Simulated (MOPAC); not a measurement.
**PM6-D3H4 run of C2BrF5 (bromopentafluoroethane)**

Aim: a structure relaxation of C2BrF5 (bromopentafluoroethane). 

Program for the calculation: MOPAC 23.2.5.

5 further runs of the same task are left out: 5 set aside as unsound or not needed.

**The experiment to reproduce.**

CRC Handbook of Chemistry and Physics quotes, for the gas at 298.15 K: heat of formation -254.4 kcal/mol.

The runs below are set against these values where they give the same quantity.

## Step 1: The structure to begin with

C2BrF5: 8 atoms, total charge 0, spin state singlet. SMILES: `FC(F)(F)C(F)(F)Br`. All atoms were displaced at random from a relaxed shape. The run starts from this shape.

Bond lengths: F1–C2 1.325 Å, C2–F3 1.332 Å, C2–F4 1.303 Å, C2–C5 1.512 Å, C5–F6 1.369 Å, C5–F7 1.350 Å, C5–Br8 1.953 Å. Some angles: F1–C2–F3 107.5°, F1–C2–F4 108.7°, F1–C2–C5 110.4°, F3–C2–F4 107.4°, F3–C2–C5 110.7°, F4–C2–C5 112.0°, C2–C5–F6 110.8°, C2–C5–F7 110.6°, C2–C5–Br8 110.9°, F6–C5–F7 108.1°.

## Step 2: A structure relaxation at PM6-D3H4

File c2brf5.mop:

```
PM6-D3H4 EF PRECISE BONDS GNORM=0.01 DISP CYCLES=300 AUX(PRECISION=6) T=10M THREADS=1
PM6-D3H4 optimise
FC(F)(F)C(F)(F)Br
F 0.198286 1 -1.576305 1 -0.711300 1
C -0.188896 1 -0.309059 1 -0.706033 1
F -1.516329 1 -0.295628 1 -0.811513 1
F 0.291294 1 0.279440 1 -1.764643 1
C 0.252024 1 0.371187 1 0.569719 1
F -0.162318 1 1.675584 1 0.592418 1
F 1.597693 1 0.357121 1 0.675654 1
Br -0.493796 1 -0.531579 1 2.132307 1
```

Started as:

```bash
mopac c2brf5.mop
```

c2brf5.out:

```text
MOPAC v23.2.5
PM6-D3H4 CALCULATION RESULTS

 *  PM6-D3H4   - CORRECT DISPERSION AND HYDROGEN BOND TERMS USING THE D3H4 METHOD
 *  PRECISE    - TIGHTER CRITERIA TO BE USED
 *  EF         - USE EF ROUTINE FOR MINIMUM SEARCH
 *  THREADS=1  - MULTI-THREADING NOT USED
 *  CYCLES=    - DO A MAXIMUM OF 300 STEPS
 *  GNORM      - EXIT WHEN GRADIENT NORM DROPS BELOW 0.010
 *  AUX        - OUTPUT AUXILIARY INFORMATION
 *  DISP       - PRINT DISPERSION AND HYDROGEN BOND ENERGIES
 *  BONDS      - FINAL BOND-ORDER MATRIX TO BE PRINTED
PM6-D3H4 EF PRECISE BONDS GNORM=0.01 DISP CYCLES=300 AUX(PRECISION=6) T=10M THREADS=1
 PM6-D3H4 optimise
 FC(F)(F)C(F)(F)Br
   ATOM   CHEMICAL          X               Y               Z
  NUMBER   SYMBOL      (ANGSTROMS)     (ANGSTROMS)     (ANGSTROMS)

     1       F          0.19828600  *  -1.57630500  *  -0.71130000  *
     2       C         -0.18889600  *  -0.30905900  *  -0.70603300  *
     3       F         -1.51632900  *  -0.29562800  *  -0.81151300  *
     4       F          0.29129400  *   0.27944000  *  -1.76464300  *
     5       C          0.25202400  *   0.37118700  *   0.56971900  *
     6       F         -0.16231800  *   1.67558400  *   0.59241800  *
     7       F          1.59769300  *   0.35712100  *   0.67565400  *
     8      Br         -0.49379600  *  -0.53157900  *   2.13230700  *

          CARTESIAN COORDINATES

    NO.       ATOM           X           Y           Z

     1         F          0.1983     -1.5763     -0.7113
     2         C         -0.1889     -0.3091     -0.7060
     3         F         -1.5163     -0.2956     -0.8115
     4         F          0.2913      0.2794     -1.7646
     5         C          0.2520      0.3712      0.5697
     6         F         -0.1623      1.6756      0.5924
     7         F          1.5977      0.3571      0.6757
     8        Br         -0.4938     -0.5316      2.1323

           Empirical Formula: C2 F5 Br  =     8 atoms

      MOLECULAR POINT GROUP   :   Cs

      RHF CALCULATION, NO. OF DOUBLY OCCUPIED LEVELS = 25

          Geometry optimization using EF

          DIAGONAL MATRIX USED AS START HESSIAN

 CYCLE:     1 TIME:   0.000 TIME LEFT: 10.00M  GRAD.:    83.184 HEAT: -244.1624
 CYCLE:     2 TIME:   0.008 TIME LEFT: 10.00M  GRAD.:    73.452 HEAT: -246.3167
 CYCLE:     3 TIME:   0.008 TIME LEFT: 10.00M  GRAD.:    63.760 HEAT: -247.6224
 CYCLE:     4 TIME:   0.000 TIME LEFT: 10.00M  GRAD.:    70.849 HEAT: -247.6262
 CYCLE:     5 TIME:   0.000 TIME LEFT: 10.00M  GRAD.:    31.455 HEAT: -249.1683
 CYCLE:     6 TIME:   0.008 TIME LEFT: 10.00M  GRAD.:    16.275 HEAT: -249.3828
 CYCLE:     7 TIME:   0.000 TIME LEFT: 10.00M  GRAD.:    12.929 HEAT: -249.4442
 CYCLE:     8 TIME:   0.008 TIME LEFT: 10.00M  GRAD.:    11.035 HEAT: -249.4699
 CYCLE:     9 TIME:   0.000 TIME LEFT: 10.00M  GRAD.:     6.372 HEAT: -249.5099
 CYCLE:    10 TIME:   0.000 TIME LEFT: 10.00M  GRAD.:     2.390 HEAT: -249.5320
 CYCLE:    11 TIME:   0.008 TIME LEFT: 10.00M  GRAD.:     1.634 HEAT: -249.5403
 CYCLE:    12 TIME:   0.000 TIME LEFT: 10.00M  GRAD.:     1.549 HEAT: -249.5474
 CYCLE:    13 TIME:   0.000 TIME LEFT: 10.00M  GRAD.:     1.312 HEAT: -249.5495
 CYCLE:    14 TIME:   0.008 TIME LEFT: 10.00M  GRAD.:     0.642 HEAT: -249.5510
 CYCLE:    15 TIME:   0.000 TIME LEFT: 10.00M  GRAD.:     0.478 HEAT: -249.5517
 CYCLE:    16 TIME:   0.008 TIME LEFT: 10.00M  GRAD.:     0.268 HEAT: -249.5518
 CYCLE:    17 TIME:   0.000 TIME LEFT: 10.00M  GRAD.:     0.165 HEAT: -249.5518
 CYCLE:    18 TIME:   0.000 TIME LEFT: 10.00M  GRAD.:     0.137 HEAT: -249.5519
 CYCLE:    19 TIME:   0.008 TIME LEFT: 10.00M  GRAD.:     0.135 HEAT: -249.5519
 CYCLE:    20 TIME:   0.000 TIME LEFT: 10.00M  GRAD.:     0.170 HEAT: -249.5520
 CYCLE:    21 TIME:   0.000 TIME LEFT: 10.00M  GRAD.:     0.147 HEAT: -249.5520
 CYCLE:    22 TIME:   0.008 TIME LEFT: 10.00M  GRAD.:     0.292 HEAT: -249.5522
 CYCLE:    23 TIME:   0.000 TIME LEFT: 10.00M  GRAD.:     0.256 HEAT: -249.5523
 CYCLE:    24 TIME:   0.000 TIME LEFT: 10.00M  GRAD.:     0.240 HEAT: -249.5525
 CYCLE:    25 TIME:   0.008 TIME LEFT: 10.00M  GRAD.:     0.091 HEAT: -249.5527
 CYCLE:    26 TIME:   0.000 TIME LEFT: 10.00M  GRAD.:     0.049 HEAT: -249.5527
 CYCLE:    27 TIME:   0.000 TIME LEFT: 10.00M  GRAD.:     0.021 HEAT: -249.5527
 CYCLE:    28 TIME:   0.008 TIME LEFT: 10.00M  GRAD.:     0.007 HEAT: -249.5527

     GRADIENT =  0.00736 IS LESS THAN CUTOFF =  0.01000

 -------------------------------------------------------------------------------
 PM6-D3H4 EF PRECISE BONDS GNORM=0.01 DISP CYCLES=300 AUX(PRECISION=6) T=10M THREADS=1
 PM6-D3H4 optimise
 FC(F)(F)C(F)(F)Br

     GEOMETRY OPTIMISED USING EIGENVECTOR FOLLOWING (EF).
     SCF FIELD WAS ACHIEVED

                              PM6-D3H4 CALCULATION

          FINAL HEAT OF FORMATION =       -249.55269 KCAL/MOL =   -1044.12844 KJ/MOL

          TOTAL ENERGY            =     -65238.99682 KCAL/MOL = ELECTRONIC ENERGY + CORE-CORE REPULSION
          ENERGY OF ATOMS         =      64989.88773 KCAL/MOL
                              SUM =       -249.10909 KCAL/MOL
          DISPERSION ENERGY       =         -0.44360 KCAL/MOL
                              SUM =       -249.55269 KCAL/MOL = FINAL HEAT OF FORMATION

          TOTAL ENERGY            =      -2829.03066 EV
          ELECTRONIC ENERGY       =      -8655.63740 EV
          CORE-CORE REPULSION     =       5826.60674 EV
          COSMO AREA              =        134.71 SQUARE ANGSTROMS
          COSMO VOLUME            =        129.62 CUBIC ANGSTROMS

          GRADIENT NORM           =          0.00736          =       0.00260 PER ATOM
          IONIZATION POTENTIAL    =         11.963371 EV
          HOMO LUMO ENERGIES (EV) =        -11.963 -2.101
          NO. OF FILLED LEVELS    =         25
          MOLECULAR WEIGHT        =        198.9180         POINT GROUP:  Cs

          MOLECULAR DIMENSIONS (Angstroms)

            Atom       Atom       Distance
           Br     8    F     4     4.15270
            F     7    F     3     3.49496
            F     1    F     6     3.36423

          SCF CALCULATIONS        =         31

          WALL-CLOCK TIME         =      0.094 SECONDS
          COMPUTATION TIME        =      0.063 SECONDS

   ATOM   CHEMICAL          X               Y               Z
  NUMBER   SYMBOL      (ANGSTROMS)     (ANGSTROMS)     (ANGSTROMS)

     1       F          0.17944685  *  -1.59187445  *  -0.76942335  *
     2       C         -0.19628988  *  -0.31066200  *  -0.69948205  *
     3       F         -1.52440467  *  -0.32732262  *  -0.85247679  *
     4       F          0.27473988  *   0.25051074  *  -1.81838278  *
     5       C          0.25938958  *   0.39013368  *   0.62230969  *
     6       F         -0.07721834  *   1.69546231  *   0.59931220  *
     7       F          1.60513478  *   0.44666262  *   0.68140911  *
     8      Br         -0.51771336  *  -0.55450498  *   2.17772954  *

                             CARTESIAN COORDINATES

   1    F        0.179446853    -1.591874450    -0.769423350
   2    C       -0.196289881    -0.310661996    -0.699482046
   3    F       -1.524404668    -0.327322621    -0.852476787
   4    F        0.274739880     0.250510743    -1.818382777
   5    C        0.259389578     0.390133679     0.622309692
   6    F       -0.077218338     1.695462307     0.599312201
   7    F        1.605134778     0.446662620     0.681409109
   8   Br       -0.517713362    -0.554504977     2.177729542

           Empirical Formula: C2 F5 Br  =     8 atoms

      MOLECULAR POINT GROUP   :   Cs

                  EIGENVALUES
 -43.63784 -43.46283 -43.39994 -43.19726 -43.16165 -27.97245 -26.73063 -23.60261
 -20.47574 -20.29316 -20.23493 -18.97213 -18.84308 -17.92975 -17.61078 -17.51585
 -17.50408 -17.24442 -16.62759 -16.16201 -16.07291 -15.29782 -13.69249 -12.02553
 -11.96337  -2.10089   0.14014   0.70408   1.12834   1.76803   1.94820   1.96632
 111.76853 111.77796 111.86049 112.24054 112.24206

              NET ATOMIC CHARGES AND DIPOLE CONTRIBUTIONS

  ATOM NO.   TYPE          CHARGE      No. of ELECS.   s-Pop       p-Pop       d-Pop
    1          F          -0.133383        7.1334     1.97122     5.16216
    2          C           0.392653        3.6073     1.18108     2.42627
    3          F          -0.133384        7.1334     1.97122     5.16216
    4          F          -0.135243        7.1352     1.97133     5.16391
    5          C           0.258936        3.7411     1.18953     2.55153
    6          F          -0.108162        7.1082     1.97244     5.13572
    7          F          -0.108163        7.1082     1.97244     5.13572
    8         Br          -0.033252        7.0333     1.99124     5.03467     0.00734
 DIPOLE           X         Y         Z       TOTAL
 POINT-CHG.    -0.075    -0.058     0.662     0.669
 HYBRID        -0.082    -0.100     0.158     0.204
 SUM           -0.157    -0.158     0.820     0.849

          ATOMIC ORBITAL ELECTRON POPULATIONS

     Atom    s        px        py        pz      x^2-y^2     xz        z^2       yz        xy
    1  F   1.97122   1.91461   1.27553   1.97203
    2  C   1.18108   0.78787   0.79945   0.83895
    3  F   1.97122   1.22659   1.97240   1.96318
    4  F   1.97133   1.88173   1.84545   1.43672
    5  C   1.18953   0.82392   0.84065   0.88696
    6  F   1.97244   1.93127   1.23011   1.97435
    7  F   1.97244   1.18976   1.97230   1.97366
    8 Br   1.99124   1.83483   1.76227   1.43757   0.00053   0.00173   0.00210   0.00224   0.00074

          BONDING CONTRIBUTION OF EACH M.O.

  0.2024  0.1788  0.2101  0.1725  0.1571  1.2030  0.4825  1.4777  1.0179  1.2158
  0.9920  0.5510  0.9233  0.1577  0.0508  0.0591  0.0594  0.0568  0.6585  0.7647
  0.9058  1.1265  1.3436  0.0758  0.1204 -2.1102 -2.1985 -1.9602 -2.0152 -2.0417
 -1.9303 -1.8823 -0.0056 -0.0037 -0.0146 -0.0003 -0.0004

            (VALENCIES)   BOND ORDERS

     1  F     (1.071)     2  C 0.964     3  F 0.038     4  F 0.038     5  C 0.021

     2  C     (3.843)     1  F 0.964     3  F 0.964     4  F 0.960     5  C 0.900     8 Br 0.023     7  F 0.016
                          6  F 0.016

     3  F     (1.071)     2  C 0.964     1  F 0.038     4  F 0.038     5  C 0.021

     4  F     (1.071)     2  C 0.960     1  F 0.038     3  F 0.038     5  C 0.021     8 Br 0.013

     5  C     (3.885)     6  F 0.981     7  F 0.981     8 Br 0.959     2  C 0.900     1  F 0.021     3  F 0.021
                          4  F 0.021

     6  F     (1.077)     5  C 0.981     7  F 0.036     8 Br 0.034     2  C 0.016

     7  F     (1.077)     5  C 0.981     6  F 0.036     8 Br 0.034     2  C 0.016

     8 Br     (1.067)     5  C 0.959     6  F 0.034     7  F 0.034     2  C 0.023     4  F 0.013

 *                    *
 * JOB ENDED NORMALLY *
 *                    *

 TOTAL JOB TIME:             0.09 SECONDS

 == MOPAC DONE ==
```

Run time: 0.12 s. Hardware: 1 thread of AMD EPYC 9R45 (Zen 5), shared host.

Step by step:

| step | energy from the first frame kept (eV) | largest force (eV/Å) |
| --- | --- | --- |
| 0 | 0.0000 | 2.0311 |
| 2 | -0.1500 | 2.0160 |
| 4 | -0.2171 | 0.7116 |
| 6 | -0.2290 | 0.2932 |
| 8 | -0.2319 | 0.1400 |
| 10 | -0.2332 | 0.0385 |
| 12 | -0.2336 | 0.0321 |
| 14 | -0.2337 | 0.0117 |
| 16 | -0.2337 | 0.0039 |
| 18 | -0.2337 | 0.0031 |
| 20 | -0.2337 | 0.0033 |
| 22 | -0.2337 | 0.0072 |
| 24 | -0.2337 | 0.0020 |
| 26 | -0.2337 | 0.0005 |
| 27 | -0.2337 | 0.0002 |

After the run. Bond lengths: F1–C2 1.337 Å, C2–F3 1.337 Å, C2–F4 1.337 Å, C2–C5 1.564 Å, C5–F6 1.348 Å, C5–F7 1.348 Å, C5–Br8 1.979 Å. Some angles: F1–C2–F3 105.1°, F1–C2–F4 105.0°, F1–C2–C5 113.1°, F3–C2–F4 105.0°, F3–C2–C5 113.1°, F4–C2–C5 114.6°, C2–C5–F6 110.3°, C2–C5–F7 110.3°, C2–C5–Br8 109.6°, F6–C5–F7 102.1°.

## Step 3: Outcome

Level: PM6-D3H4.

| quantity | value |
| --- | --- |
| total energy at the end | -103.96496 Eh |
| dipole moment | 0.85 D |
| HOMO energy | -11.96 eV |
| LUMO energy | -2.10 eV |
| HOMO–LUMO gap | 9.86 eV |
| dispersion energy | -1.86 kJ/mol |
| heat of formation | -249.6 kcal/mol |

In words: At the final geometry: Bond lengths: F1–C2 1.337 Å, C2–F3 1.337 Å, C2–F4 1.337 Å, C2–C5 1.564 Å, C5–F6 1.348 Å, C5–F7 1.348 Å, C5–Br8 1.979 Å. Some angles: F1–C2–F3 105.1°, F1–C2–F4 105.0°, F1–C2–C5 113.1°, F3–C2–F4 105.0°, F3–C2–C5 113.1°, F4–C2–C5 114.6°, C2–C5–F6 110.3°, C2–C5–F7 110.3°, C2–C5–Br8 109.6°, F6–C5–F7 102.1°. The optimisation took 27 steps and changed the energy by -0.234 eV. The measured heat of formation at 298 K is -254.4 kcal/mol (CRC Handbook of Chemistry and Physics); the method is off by +4.8 kcal/mol.
